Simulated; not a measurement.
# Co(trop)3 (C₂₁H₁₅CoO₆): a short trajectory

What does Co(trop)3 (C₂₁H₁₅CoO₆) do in its first 24 fs at constant energy, with the temperature set to 700 K?

Computed with an electronic-structure code, Gaussian basis. Level: BLYP/def2-SVP.

## Step 1: The geometry

The structure was relaxed beforehand with r2SCAN-D4/def2-SVP.

43 atoms, charge 0, spin multiplicity 1.

Atoms are counted from 1 here; the program's logs count them from 0.

Bond lengths: Co1–O2 1.878 Å, Co1–O10 1.878 Å, Co1–O16 1.878 Å, Co1–O24 1.878 Å, Co1–O30 1.878 Å, Co1–O38 1.878 Å, O2–C3 1.285 Å, C3–C4 1.413 Å, C3–C9 1.475 Å, C4–C5 1.393 Å, C4–H11 1.095 Å, C5–C6 1.399 Å, C5–H12 1.096 Å, C6–C7 1.399 Å, C6–H13 1.094 Å, C7–C8 1.393 Å, C7–H14 1.096 Å, C8–C9 1.413 Å and more. Angles: O2–Co1–O10 85.4°, O2–Co1–O16 92.5°, O2–Co1–O24 89.6°, O2–Co1–O30 92.5°, O2–Co1–O38 177.1°, O10–Co1–O16 177.1°, O10–Co1–O24 92.5°, O10–Co1–O30 89.6°, O10–Co1–O38 92.5°, O16–Co1–O24 85.4°, O16–Co1–O30 92.6°, O16–Co1–O38 89.6°, O24–Co1–O30 177.1°, O24–Co1–O38 92.5°, O30–Co1–O38 85.4°, Co1–O2–C3 112.6°, O2–C3–C4 118.9°, O2–C3–C9 114.7° and more.

## Step 2: Dynamics

Input file in.yaml:

```yaml
crystal:
  periodic: [false, false, false]
  atoms:
    - {symbol: Co, position_ang: [-0.003452, -0.001626, 0.004781]}
    - {symbol: O, position_ang: [0.083851, -0.002354, 1.880980]}
    - {symbol: C, position_ang: [1.292315, -0.010090, 2.318955]}
    - {symbol: C, position_ang: [1.513873, -0.009916, 3.714397]}
    - {symbol: C, position_ang: [2.704800, -0.019301, 4.436083]}
    - {symbol: C, position_ang: [4.028493, -0.030361, 3.982978]}
    - {symbol: C, position_ang: [4.463743, -0.035795, 2.653280]}
    - {symbol: C, position_ang: [3.726106, -0.032427, 1.472108]}
    - {symbol: C, position_ang: [2.327885, -0.020933, 1.269345]}
    - {symbol: O, position_ang: [1.873696, -0.017100, 0.066830]}
    - {symbol: H, position_ang: [0.580040, -0.001399, 4.286099]}
    - {symbol: H, position_ang: [2.579453, -0.016642, 5.524863]}
    - {symbol: H, position_ang: [4.807395, -0.035543, 4.751493]}
    - {symbol: H, position_ang: [5.550699, -0.044716, 2.513284]}
    - {symbol: H, position_ang: [4.285198, -0.038651, 0.530652]}
    - {symbol: O, position_ang: [-1.879981, 0.080963, 0.009196]}
    - {symbol: C, position_ang: [-2.320901, 1.288396, 0.014619]}
    - {symbol: C, position_ang: [-3.716857, 1.506679, 0.015891]}
    - {symbol: C, position_ang: [-4.441310, 2.695974, 0.021954]}
    - {symbol: C, position_ang: [-3.991337, 4.020764, 0.027373]}
    - {symbol: C, position_ang: [-2.662674, 4.459213, 0.030049]}
    - {symbol: C, position_ang: [-1.479805, 3.724343, 0.028909]}
    - {symbol: C, position_ang: [-1.273813, 2.326546, 0.022379]}
    - {symbol: O, position_ang: [-0.070226, 1.875239, 0.020424]}
    - {symbol: H, position_ang: [-4.286426, 0.571519, 0.011375]}
    - {symbol: H, position_ang: [-5.529794, 2.568073, 0.021075]}
    - {symbol: H, position_ang: [-4.761700, 4.797850, 0.030088]}
    - {symbol: H, position_ang: [-2.525245, 5.546526, 0.034491]}
    - {symbol: H, position_ang: [-0.539620, 4.285580, 0.032537]}
    - {symbol: O, position_ang: [-0.002238, -1.878045, -0.079018]}
    - {symbol: C, position_ang: [-0.009847, -2.318224, -1.286693]}
    - {symbol: C, position_ang: [-0.003878, -3.714032, -1.505795]}
    - {symbol: C, position_ang: [-0.013133, -4.437886, -2.695422]}
    - {symbol: C, position_ang: [-0.030410, -3.987233, -4.019879]}
    - {symbol: C, position_ang: [-0.043021, -2.658354, -4.457489]}
    - {symbol: C, position_ang: [-0.041794, -1.475870, -3.721964]}
    - {symbol: C, position_ang: [-0.026072, -1.270552, -2.324160]}
    - {symbol: O, position_ang: [-0.024030, -0.067207, -1.872183]}
    - {symbol: H, position_ang: [0.009689, -4.284078, -0.571005]}
    - {symbol: H, position_ang: [-0.005292, -5.526413, -2.568141]}
    - {symbol: H, position_ang: [-0.034298, -4.757165, -4.797387]}
    - {symbol: H, position_ang: [-0.056449, -2.520339, -5.544653]}
    - {symbol: H, position_ang: [-0.053622, -0.535424, -4.282659]}
basis:
  gaussian: {orbitals: def2-SVP, fitting: {mean_field: def2-universal-jkfit}}
magnetization: {spin_polarized: true, initial_magnetization: 0}
hamiltonian: {xc: {name: BLYP}}
md: {timestep: 2 fs, n_steps: 12, ensemble: nve, temperature: 700, initial_velocities: maxwell_boltzmann, seed: 71}
scf: {omitted_lower_state_checks: [starts]}
```

Run with:

```
dft run in.yaml --threads 4 --pin off --events-out ev --progress --plain --max-ram 46080MiB --backend cuda --devices 0, --max-vram 37GiB
```

Output (excerpt; [...] marks lines left out):

```text
Functional definition: BLYP
  name "BLYP"
  cite "Becke, Phys. Rev. A 38, 3098 (1988) doi:10.1103/PhysRevA.38.3098"
  cite "Lee, Yang & Parr, Phys. Rev. B 37, 785 (1988) doi:10.1103/PhysRevB.37.785"
[...]
2571 factors; integrals over basis functions are off by at most 2.2e-1 eV
[...]
mean field -71894.36737281 eV, -2642.0692691983 hartree, gradient 3.0e-5 eV, S^2 0.000000; 0 other end points of the search recorded, 0 dependent functions left out
[...]
reference -71894.36807931 eV, -2642.0692951617 hartree; 108, 108 occupied and 376, 376 virtual orbitals, 2571 factors
md step     0: t =     0.00 fs  T =   700.0 K  F+E_penalty+E_count = -71894.36737281 eV  E_kin = 3.709762 eV  conserved = -71890.65761084 eV  (58 SCF iters)
[...]
md step     3: t =     6.00 fs  T =   312.6 K  F+E_penalty+E_count = -71892.16906279 eV  E_kin = 1.656520 eV  conserved = -71890.51254263 eV  (45 SCF iters)
[...]
md step     6: t =    12.00 fs  T =   352.0 K  F+E_penalty+E_count = -71892.32125867 eV  E_kin = 1.865703 eV  conserved = -71890.45555556 eV  (47 SCF iters)
[...]
md step     9: t =    18.00 fs  T =   345.2 K  F+E_penalty+E_count = -71892.22176238 eV  E_kin = 1.829268 eV  conserved = -71890.39249428 eV  (47 SCF iters)
[...]
md step    11: t =    22.00 fs  T =   440.6 K  F+E_penalty+E_count = -71892.83607347 eV  E_kin = 2.334808 eV  conserved = -71890.50126500 eV  (48 SCF iters)
[...]
Atom 27 at    -2.579495     5.664967     0.264066 Å, force     0.051036    -1.894556    -0.843161 eV/Å
Atom 28 at    -0.538308     4.361746    -0.257909 Å, force     0.455240     0.177495     0.158898 eV/Å
Atom 29 at    -0.093657    -1.919227     0.062683 Å, force     0.227010    -0.432270    -1.107914 eV/Å
Atom 30 at    -0.060071    -2.395219    -1.157838 Å, force     0.279786     0.566847    -0.555239 eV/Å
Atom 31 at     0.151079    -3.793812    -1.493947 Å, force    -0.451459     1.355603     0.672324 eV/Å
Atom 32 at     0.134322    -4.450121    -2.707983 Å, force     0.279259    -0.795847    -1.154313 eV/Å
Atom 33 at    -0.045874    -3.970121    -4.014904 Å, force     0.263676    -1.154948    -2.237681 eV/Å
Atom 34 at    -0.060446    -2.619341    -4.471480 Å, force     0.058568    -1.151313     1.883851 eV/Å
Atom 35 at     0.021811    -1.482752    -3.661522 Å, force    -1.770339     2.134840    -0.515429 eV/Å
Atom 36 at    -0.106824    -1.316999    -2.241901 Å, force     1.280139     0.292373     0.143398 eV/Å
Atom 37 at    -0.023494    -0.054663    -1.835987 Å, force    -0.367619    -1.527768    -0.432404 eV/Å
Atom 38 at     0.309485    -4.522883    -0.719759 Å, force     0.154310     0.056734     1.332662 eV/Å
Atom 39 at     0.383782    -5.543434    -2.636636 Å, force    -0.431237     0.561270    -0.061050 eV/Å
Atom 40 at    -0.072361    -4.794919    -4.882039 Å, force     0.056036     1.589912     1.733903 eV/Å
Atom 41 at    -0.111945    -2.539385    -5.531154 Å, force    -0.066368     0.550763    -1.294970 eV/Å
Atom 42 at    -0.174339    -0.408866    -4.130964 Å, force     0.845692    -2.016167     0.438794 eV/Å
Dipole moment:    -0.012898    -0.022342    -0.055070 e Å
Checks for a lower state left out: starts
```

Wall time 52 s (1 × H100 (card shared with other runs) with 4 threads of AMD EPYC 7R13, shared host).

## Step 3: Frames and traces

Step by step, with energies from the first frame:

| time (fs) | T (K) | potential (meV) | conserved (meV) | C34–H41 (Å) |
| --- | --- | --- | --- | --- |
| 0.0 | 700 | 0.0 | 0.00 | 1.094 |
| 2.0 | 554 | 993.1 | 219.47 | 1.186 |
| 4.0 | 406 | 1747.5 | 188.00 | 1.189 |
| 6.0 | 313 | 2198.3 | 145.07 | 1.101 |
| 8.0 | 233 | 2794.5 | 318.10 | 1.015 |
| 10.0 | 353 | 1892.8 | 53.20 | 1.082 |
| 12.0 | 352 | 2046.1 | 202.06 | 1.178 |
| 14.0 | 353 | 2011.4 | 172.50 | 1.191 |
| 16.0 | 386 | 1777.1 | 112.80 | 1.110 |
| 18.0 | 345 | 2145.6 | 265.12 | 1.016 |
| 20.0 | 440 | 1449.9 | 73.95 | 1.070 |
| 22.0 | 441 | 1531.3 | 156.35 | 1.171 |
| 24.0 | 399 | 1767.0 | 174.02 | 1.197 |

Positions (Å) and forces (eV/Å) at 24.0 fs:

```xyz
43

Co   -0.018    0.039    0.014   -0.376   -0.353    0.145
O     0.075   -0.013    1.946   -0.118    0.380   -0.532
C     1.302   -0.078    2.316    0.955    0.018    1.251
C     1.575   -0.070    3.748   -1.459    1.323   -0.274
C     2.768   -0.208    4.482    0.438   -0.588   -1.378
C     4.122   -0.211    4.023    1.121    0.902    0.095
C     4.527    0.028    2.674   -0.531   -0.742   -1.256
C     3.735   -0.015    1.441    1.725    0.400    1.495
C     2.348   -0.089    1.243   -0.755    0.439   -0.101
O     1.890    0.052    0.023   -0.146   -0.417    0.565
H     0.612    0.324    4.302    1.516   -1.364   -0.562
H     2.590   -0.499    5.496    0.050    0.372    1.387
H     5.011   -0.169    4.792   -1.715   -0.357   -1.047
H     5.631    0.144    2.473   -0.754   -0.044    0.293
H     4.280    0.138    0.479   -0.072   -0.130    0.483
O    -1.929    0.113   -0.090   -0.120    0.202    0.416
C    -2.393    1.333   -0.061    0.473   -0.356   -0.086
C    -3.808    1.509    0.001   -0.062   -0.478    0.029
C    -4.523    2.707    0.043    0.946    0.940   -0.602
C    -4.032    4.039    0.080    1.313   -0.568   -0.074
C    -2.663    4.512    0.020   -1.218    1.502    0.925
C    -1.460    3.800   -0.140   -1.502   -0.396   -0.053
C    -1.308    2.372   -0.135   -0.009    0.897    0.406
O    -0.080    1.955   -0.090   -0.246   -0.765    0.013
H    -4.382    0.544    0.036    0.413    0.584   -0.109
H    -5.599    2.698   -0.087   -0.689   -0.510    0.348
H    -4.847    4.750    0.153   -0.044    0.799    0.061
H    -2.579    5.665    0.264    0.051   -1.895   -0.843
H    -0.538    4.362   -0.258    0.455    0.177    0.159
O    -0.094   -1.919    0.063    0.227   -0.432   -1.108
C    -0.060   -2.395   -1.158    0.280    0.567   -0.555
C     0.151   -3.794   -1.494   -0.451    1.356    0.672
C     0.134   -4.450   -2.708    0.279   -0.796   -1.154
C    -0.046   -3.970   -4.015    0.264   -1.155   -2.238
C    -0.060   -2.619   -4.471    0.059   -1.151    1.884
C     0.022   -1.483   -3.662   -1.770    2.135   -0.515
C    -0.107   -1.317   -2.242    1.280    0.292    0.143
O    -0.023   -0.055   -1.836   -0.368   -1.528   -0.432
H     0.309   -4.523   -0.720    0.154    0.057    1.333
H     0.384   -5.543   -2.637   -0.431    0.561   -0.061
H    -0.072   -4.795   -4.882    0.056    1.590    1.734
H    -0.112   -2.539   -5.531   -0.066    0.551   -1.295
H    -0.174   -0.409   -4.131    0.846   -2.016    0.439
```

## Step 4: What came out

| quantity | value |
| --- | --- |
| length | 12 steps of 2.0 fs |
| temperature, first and last frame | 700, 399 K |
| temperature, second half | mean 388 K, from 345 to 441 K |
| swing of the potential | 2795 meV |
| largest change of the conserved energy | 318.10 meV |
| range of C34–H41 | 1.015 to 1.197 Å |

From 700 K at the start the temperature swings between 233 and 700 K: with 43 atoms it has no steady value yet; starting near a minimum, about half of the kinetic energy flows into the potential. The conserved energy moves by 318.10 meV, 11.4 % of the potential's swing: the step is long for the fastest motion. C34–H41 swings most, by 0.18 Å; no bond breaks. A run of 24 fs gives no averages.
